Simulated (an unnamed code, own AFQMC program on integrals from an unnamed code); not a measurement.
# WSiH2 (quintet): AFQMC on the coupled-cluster ladder, def2-SVP, part 2 of 3

unnamed code, Gaussian basis, and an in-house AFQMC program on its integrals; all values are calculated; def2-SVP, frozen cores. Earlier steps stand in the parts before.

**10. B2PLYP (unrestricted)**

File in.yaml:

```yaml
crystal:
  periodic: [false, false, false]
  atoms:
    - {symbol: W, position_ang: [0.000000, 0.000000, 0.361868]}
    - {symbol: Si, position_ang: [0.000000, 0.000000, -2.153135]}
    - {symbol: H, position_ang: [0.000000, -1.223003, -3.003086]}
    - {symbol: H, position_ang: [0.000000, 1.223003, -3.003086]}
basis:
  gaussian: {orbitals: def2-SVP}
magnetization: {spin_polarized: true, initial_magnetization: 4}
hamiltonian: {xc: {name: B2PLYP}}
correlation: {electrons: outside_noble_gas}
```

On the command line:

```console
> dft run in.yaml --threads 1 --pin off --events-out ev --progress --plain --max-ram 5632MiB --backend cpu
```

Standard output, shortened:

```text
Functional definition: B2PLYP
  name "B2PLYP"
  cite "Grimme, J. Chem. Phys. 124, 034108 (2006) doi:10.1063/1.2148954"
  cite "Becke, Phys. Rev. A 38, 3098 (1988) doi:10.1103/PhysRevA.38.3098"
  cite "Lee, Yang & Parr, Phys. Rev. B 37, 785 (1988) doi:10.1103/PhysRevB.37.785"
[...]
587 factors; integrals over basis functions are off by at most 1.2e-3 eV
[...]
mean field -9717.75090819 eV, -357.1207589478 hartree, gradient 2.3e-6 eV, S^2 6.765965; 6 other end points of the search recorded, 0 dependent functions left out
9 core orbitals not correlated: weight in the atoms' cores, before any rotation towards them, 1.000 or more for the frozen orbitals, at most 0.000 for the correlated occupied ones
reference -9717.75104137 eV, -357.1207638421 hartree; 8, 4 occupied and 43, 47 virtual orbitals, 587 factors
second order -5.87090027 eV of doubles, -0.00000000 eV of singles
Total energy: -9719.33618444 eV, -357.1790167755 hartree
```

Run time: 11 s. Hardware: 1 thread of AMD EPYC 7R13 (Zen 3), shared host; peak memory 1.6 GiB.

From the report: ⟨S²⟩ of the determinant 6.766 (pure quintet: 6.00). The determinant is far from a pure spin state, so its energy mixes those of several spin states (harmless only where they are near-degenerate, as at dissociation).

**11. CCSD(T) on UHF**

in.yaml, as its differences from that of step 10:

```diff
@@ -8,5 +8,4 @@
 basis:
-  gaussian: {orbitals: def2-SVP}
+  gaussian: {orbitals: "def2-QZVPP.json"}
 magnetization: {spin_polarized: true, initial_magnetization: 4}
-hamiltonian: {xc: {name: B2PLYP}}
-correlation: {electrons: outside_noble_gas}
+correlation: {method: ccsd_t, electrons: outside_noble_gas}
```

On the command line:

```console
> dft run in.yaml --threads 1 --pin off --events-out ev --progress --plain --max-ram 16896MiB --backend cuda --devices 0, --max-vram 18GiB
```

Standard output, shortened:

```text
Functional definition: HF
  name "HF"
  cite "Fock, Z. Phys. 61, 126 (1930) doi:10.1007/BF01340294"
  parent pbe
[...]
1252 factors; integrals over basis functions are off by at most 8.3e-4 eV
[...]
mean field -9699.29828381 eV, -356.4426375097 hartree, gradient 1.9e-6 eV, S^2 6.962705; 29 other end points of the search recorded, 0 dependent functions left out
[...]
reference -9699.29828381 eV, -356.4426375097 hartree; 8, 4 occupied and 194, 198 virtual orbitals, 1252 factors
second order -5.97931099 eV of doubles, -0.00000000 eV of singles
cycle   1  -6.84276044 eV  change   -5.8e-1 eV  update   3.0e-2
[...]
cycle  14  -6.90400845 eV  change    5.4e-6 eV  update   1.4e-5
perturbative correction -0.35623607 eV, -0.0130914339 hartree
Total energy: -9706.55852833 eV, -356.7094465743 hartree
```

Run time: 55 s. Hardware: 1 × NVIDIA H100 80GB HBM3 with 1 thread of AMD EPYC 7R13 (Zen 3), shared host; peak host memory 1.6 GiB.

From the report: ⟨S²⟩ of the determinant 6.963 (pure quintet: 6.00); correlation -7.2602 eV; T1 0.048; largest double amplitude 0.06. The determinant is far from a pure spin state, so its energy mixes those of several spin states (harmless only where they are near-degenerate, as at dissociation).

**12. PBE (unrestricted)**

in.yaml, as its differences from that of step 11:

```diff
@@ -8,4 +8,5 @@
 basis:
-  gaussian: {orbitals: "def2-QZVPP.json"}
+  gaussian: {orbitals: def2-TZVP}
 magnetization: {spin_polarized: true, initial_magnetization: 4}
-correlation: {method: ccsd_t, electrons: outside_noble_gas}
+hamiltonian: {xc: {name: PBE}}
+output: {orbitals: {seedname: orbitals}}
```

On the command line:

```console
> dft run in.yaml --threads 1 --pin off --events-out ev --progress --plain --max-ram 5632MiB --backend cpu
```

Standard output, shortened:

```text
Functional definition: PBE
  name "PBE"
  cite "Perdew, Burke & Ernzerhof, Phys. Rev. Lett. 77, 3865 (1996) doi:10.1103/PhysRevLett.77.3865"
  parent pbe
[...]
664 factors; their error is unknown
[...]
mean field -9728.64923724 eV, -357.5212651532 hartree, gradient 9.7e-6 eV, S^2 6.455312; 10 other end points of the search recorded, 0 dependent functions left out
reference -9728.64927756 eV, -357.5212666349 hartree; 17, 13 occupied and 72, 76 virtual orbitals, 664 factors
Total energy: -9728.64927756 eV, -357.5212666349 hartree
```

It took 14 s on 1 thread of AMD EPYC 7R13 (Zen 3), shared host; peak memory 1.6 GiB.

From the report: ⟨S²⟩ of the determinant 6.455 (pure quintet: 6.00).

**13. r2SCAN (unrestricted)**

in.yaml, as its differences from that of step 12:

```diff
@@ -10,3 +10,2 @@
 magnetization: {spin_polarized: true, initial_magnetization: 4}
-hamiltonian: {xc: {name: PBE}}
-output: {orbitals: {seedname: orbitals}}
+hamiltonian: {xc: {name: r2SCAN}}
```

Launched as before.

Standard output, shortened:

```text
Functional definition: r2SCAN
  name "r2SCAN"
  cite "Furness, Kaplan, Ning, Perdew & Sun, J. Phys. Chem. Lett. 11, 8208 (2020) doi:10.1021/acs.jpclett.0c02405"
  cite "Furness, Kaplan, Ning, Perdew & Sun, J. Phys. Chem. Lett. 11, 9248 (2020) doi:10.1021/acs.jpclett.0c03077"
  parent r2scan
[...]
664 factors; their error is unknown
[...]
mean field -9732.23111034 eV, -357.6528965618 hartree, gradient 1.9e-5 eV, S^2 6.685502; 6 other end points of the search recorded, 0 dependent functions left out
reference -9732.23112754 eV, -357.6528971938 hartree; 17, 13 occupied and 72, 76 virtual orbitals, 664 factors
Total energy: -9732.23112754 eV, -357.6528971938 hartree
```

Run time: 21 s. Hardware: 1 thread of AMD EPYC 7R13 (Zen 3), shared host; peak memory 1.6 GiB.

From the report: ⟨S²⟩ of the determinant 6.686 (pure quintet: 6.00). The determinant is far from a pure spin state, so its energy mixes those of several spin states (harmless only where they are near-degenerate, as at dissociation).

**14. PBE0 (unrestricted)**

in.yaml, as its differences from that of step 13:

```diff
@@ -10,2 +10,3 @@
 magnetization: {spin_polarized: true, initial_magnetization: 4}
-hamiltonian: {xc: {name: r2SCAN}}
+hamiltonian: {xc: {name: PBE0}}
+output: {orbitals: {seedname: orbitals}}
```

The command is unchanged.

Standard output, shortened:

```text
Functional definition: PBE0
  name "PBE0"
  cite "Adamo & Barone, J. Chem. Phys. 110, 6158 (1999) doi:10.1063/1.478522"
  cite "Perdew, Burke & Ernzerhof, Phys. Rev. Lett. 77, 3865 (1996) doi:10.1103/PhysRevLett.77.3865"
  parent pbe
[...]
756 factors; their error is unknown
[...]
mean field -9728.21984338 eV, -357.5054852201 hartree, gradient 2.7e-5 eV, S^2 6.659169; 8 other end points of the search recorded, 0 dependent functions left out
reference -9728.21987395 eV, -357.5054863433 hartree; 17, 13 occupied and 72, 76 virtual orbitals, 756 factors
Total energy: -9728.21987395 eV, -357.5054863433 hartree
```

Run time: 13 s. Hardware: 1 thread of AMD EPYC 7R13 (Zen 3), shared host; peak memory 1.6 GiB.

From the report: ⟨S²⟩ of the determinant 6.659 (pure quintet: 6.00). The determinant is far from a pure spin state, so its energy mixes those of several spin states (harmless only where they are near-degenerate, as at dissociation).

**15. B3LYP (unrestricted)**

in.yaml, as its differences from that of step 14:

```diff
@@ -10,3 +10,2 @@
 magnetization: {spin_polarized: true, initial_magnetization: 4}
-hamiltonian: {xc: {name: PBE0}}
-output: {orbitals: {seedname: orbitals}}
+hamiltonian: {xc: {name: B3LYP}}
```

Launched as before.

Standard output, shortened:

```text
Functional definition: B3LYP
  name "B3LYP"
  cite "Stephens, Devlin, Chabalowski & Frisch, J. Phys. Chem. 98, 11623 (1994) doi:10.1021/j100096a001"
  cite "Becke, Phys. Rev. A 38, 3098 (1988) doi:10.1103/PhysRevA.38.3098"
  cite "Lee, Yang & Parr, Phys. Rev. B 37, 785 (1988) doi:10.1103/PhysRevB.37.785"
  cite "Vosko, Wilk & Nusair, Can. J. Phys. 58, 1200 (1980) doi:10.1139/p80-159"
[...]
742 factors; their error is unknown
[...]
mean field -9732.83233120 eV, -357.6749910211 hartree, gradient 3.0e-5 eV, S^2 6.520087; 12 other end points of the search recorded, 0 dependent functions left out
reference -9732.83254903 eV, -357.6749990260 hartree; 17, 13 occupied and 72, 76 virtual orbitals, 742 factors
Total energy: -9732.83254903 eV, -357.6749990260 hartree
```

Run time: 14 s. Hardware: 1 thread of AMD EPYC 7R13 (Zen 3), shared host; peak memory 1.6 GiB.

From the report: ⟨S²⟩ of the determinant 6.520 (pure quintet: 6.00). The determinant is far from a pure spin state, so its energy mixes those of several spin states (harmless only where they are near-degenerate, as at dissociation).

**16. wB97M-V (unrestricted)**

in.yaml, as its differences from that of step 15:

```diff
@@ -10,2 +10,3 @@
 magnetization: {spin_polarized: true, initial_magnetization: 4}
-hamiltonian: {xc: {name: B3LYP}}
+hamiltonian: {xc: {name: wB97M-V}}
+output: {orbitals: {seedname: orbitals}}
```

Same command.

Standard output, shortened:

```text
Functional definition: wB97M-V
  name "wB97M-V"
  cite "Mardirossian & Head-Gordon, J. Chem. Phys. 144, 214110 (2016) doi:10.1063/1.4952647"
  cite "Becke, J. Chem. Phys. 107, 8554 (1997) doi:10.1063/1.475007"
  cite "Vydrov & Van Voorhis, J. Chem. Phys. 133, 244103 (2010) doi:10.1063/1.3521275"
  # Of w^i u^j: cxij and so on, Table III.
[...]
  gx(w, u) = 1 - cx + cx01*u + cx10*w
[...]
      + integral(e_c_pw_mod_opposite_spin*gos(b97_w_opposite, b97_u_opposite)) + vv10(b, c)
708 factors; their error is unknown
171 factors; integrals over basis functions are off by at most 2.2e-5 eV
[...]
mean field -9728.14170883 eV, -357.5026138281 hartree, gradient 7.2e-5 eV, S^2 6.672800; 14 other end points of the search recorded, 0 dependent functions left out
reference -9728.14175183 eV, -357.5026154084 hartree; 17, 13 occupied and 72, 76 virtual orbitals, 708 factors
Total energy: -9728.14175183 eV, -357.5026154084 hartree
```

It took 97 s on 1 thread of AMD EPYC 7R13 (Zen 3), shared host; peak memory 1.6 GiB.

From the report: ⟨S²⟩ of the determinant 6.673 (pure quintet: 6.00). The determinant is far from a pure spin state, so its energy mixes those of several spin states (harmless only where they are near-degenerate, as at dissociation).

**17. B2PLYP (unrestricted)**

in.yaml, as its differences from that of step 16:

```diff
@@ -10,3 +10,3 @@
 magnetization: {spin_polarized: true, initial_magnetization: 4}
-hamiltonian: {xc: {name: wB97M-V}}
-output: {orbitals: {seedname: orbitals}}
+hamiltonian: {xc: {name: B2PLYP}}
+correlation: {electrons: outside_noble_gas}
```

Launched as before.

Standard output, shortened:

```text
Functional definition: B2PLYP
  name "B2PLYP"
  cite "Grimme, J. Chem. Phys. 124, 034108 (2006) doi:10.1063/1.2148954"
  cite "Becke, Phys. Rev. A 38, 3098 (1988) doi:10.1103/PhysRevA.38.3098"
  cite "Lee, Yang & Parr, Phys. Rev. B 37, 785 (1988) doi:10.1103/PhysRevB.37.785"
[...]
688 factors; integrals over basis functions are off by at most 1.1e-3 eV
[...]
mean field -9720.70173612 eV, -357.2291998743 hartree, gradient 7.8e-6 eV, S^2 6.769800; 11 other end points of the search recorded, 0 dependent functions left out
9 core orbitals not correlated: weight in the atoms' cores, before any rotation towards them, 1.000 or more for the frozen orbitals, at most 0.000 for the correlated occupied ones
reference -9720.70187323 eV, -357.2292049129 hartree; 8, 4 occupied and 72, 76 virtual orbitals, 688 factors
second order -6.76013241 eV of doubles, -0.00000000 eV of singles
Total energy: -9722.52710898 eV, -357.2962810896 hartree
```

It took 25 s on 1 thread of AMD EPYC 7R13 (Zen 3), shared host; peak memory 1.6 GiB.

From the report: ⟨S²⟩ of the determinant 6.770 (pure quintet: 6.00). The determinant is far from a pure spin state, so its energy mixes those of several spin states (harmless only where they are near-degenerate, as at dissociation).

**18. Phaseless AFQMC, CISD trial on UHF**

It reads the integrals that the CCSD(T) run on this determinant wrote.

On the command line:

```console
> afqmc ham --method phaseless --trial cisd --walkers 4000 --populations 20 --least-time 60 --time-step 0.005 --steps-per-block 50 --equilibration-blocks 40 --max-blocks 4000 --target-error 0.00021 --factor-cut 1e-05 --start spin_pure --seed 2906 --release-times 0.24,0.6,1.2,2,3,4.2 --release-step 0.04 --release-every 3 --taylor-order 6
```

Standard output:

```text
orbitals 51  electrons 8 4  factors 414 of 587
reference energy -356.32092665 Eh
CCSD correlation -0.19457506 Eh in 20 cycles, weight of the determinant in the CISD state 0.8297
energy of the start -356.484379 Eh
 block  time / (1/Eh)  mean weight  energy / Eh
     1     0.250  1.0003  -356.495802
     2     0.500  0.9999  -356.504614
     3     0.750  1.0002  -356.511094
     4     1.000  1.0000  -356.515525
     5     1.250  1.0000  -356.518105
     6     1.500  1.0001  -356.519701
     7     1.750  0.9999  -356.521272
     8     2.000  1.0002  -356.522196
     9     2.250  1.0001  -356.522886
    10     2.500  0.9999  -356.523387
    11     2.750  1.0000  -356.523834
    13     3.250  1.0000  -356.525389
    15     3.750  1.0000  -356.526310
    17     4.250  1.0001  -356.526592
    19     4.750  1.0001  -356.526439
    21     5.250  1.0001  -356.525912
    23     5.750  0.9998  -356.526419
    25     6.250  0.9997  -356.526062
    27     6.750  0.9999  -356.526770
    29     7.250  0.9997  -356.526554
    31     7.750  1.0002  -356.527110
    33     8.250  0.9998  -356.526319
    35     8.750  0.9998  -356.525498
    37     9.250  0.9999  -356.526083
    39     9.750  0.9999  -356.525810
    41    10.250  0.9998  -356.525685
    43    10.750  1.0000  -356.525645
    45    11.250  1.0000  -356.525964
    47    11.750  0.9999  -356.526796
    49    12.250  1.0000  -356.526143
    51    12.750  0.9999  -356.526385
    53    13.250  0.9999  -356.527915
    55    13.750  0.9999  -356.526382
    57    14.250  0.9999  -356.527193
    59    14.750  1.0003  -356.526008
    61    15.250  1.0002  -356.526382
    63    15.750  1.0003  -356.525996
    65    16.250  0.9999  -356.526094
    67    16.750  0.9998  -356.526017
    69    17.250  0.9998  -356.525965
    71    17.750  0.9999  -356.526238
    73    18.250  0.9999  -356.525639
    75    18.750  1.0001  -356.525210
    77    19.250  1.0000  -356.525871
    79    19.750  1.0002  -356.525424
    81    20.250  1.0000  -356.525113
    83    20.750  1.0002  -356.525210
    85    21.250  1.0000  -356.524770
    87    21.750  1.0000  -356.525334
    89    22.250  1.0000  -356.524708
error from the spread of 20 populations
released: time / (1/Eh)  energy / Eh  error  mean overlap
  0.24  -356.526127  0.000190  0.9992
  0.60  -356.526827  0.000654  1.0014
  1.20  -356.526416  0.000191  1.0043
  2.00  -356.526497  0.000193  1.0014
  3.00  -356.526795  0.000274  1.0026
  4.20  -356.526496  0.000405  1.0027
energy -356.525925 +/- 0.000196 Eh
```

Energy -9701.5646 ± 0.0053 eV. Caveats: constraint bias not in the error.

(Part 2 of 3 ends here.)
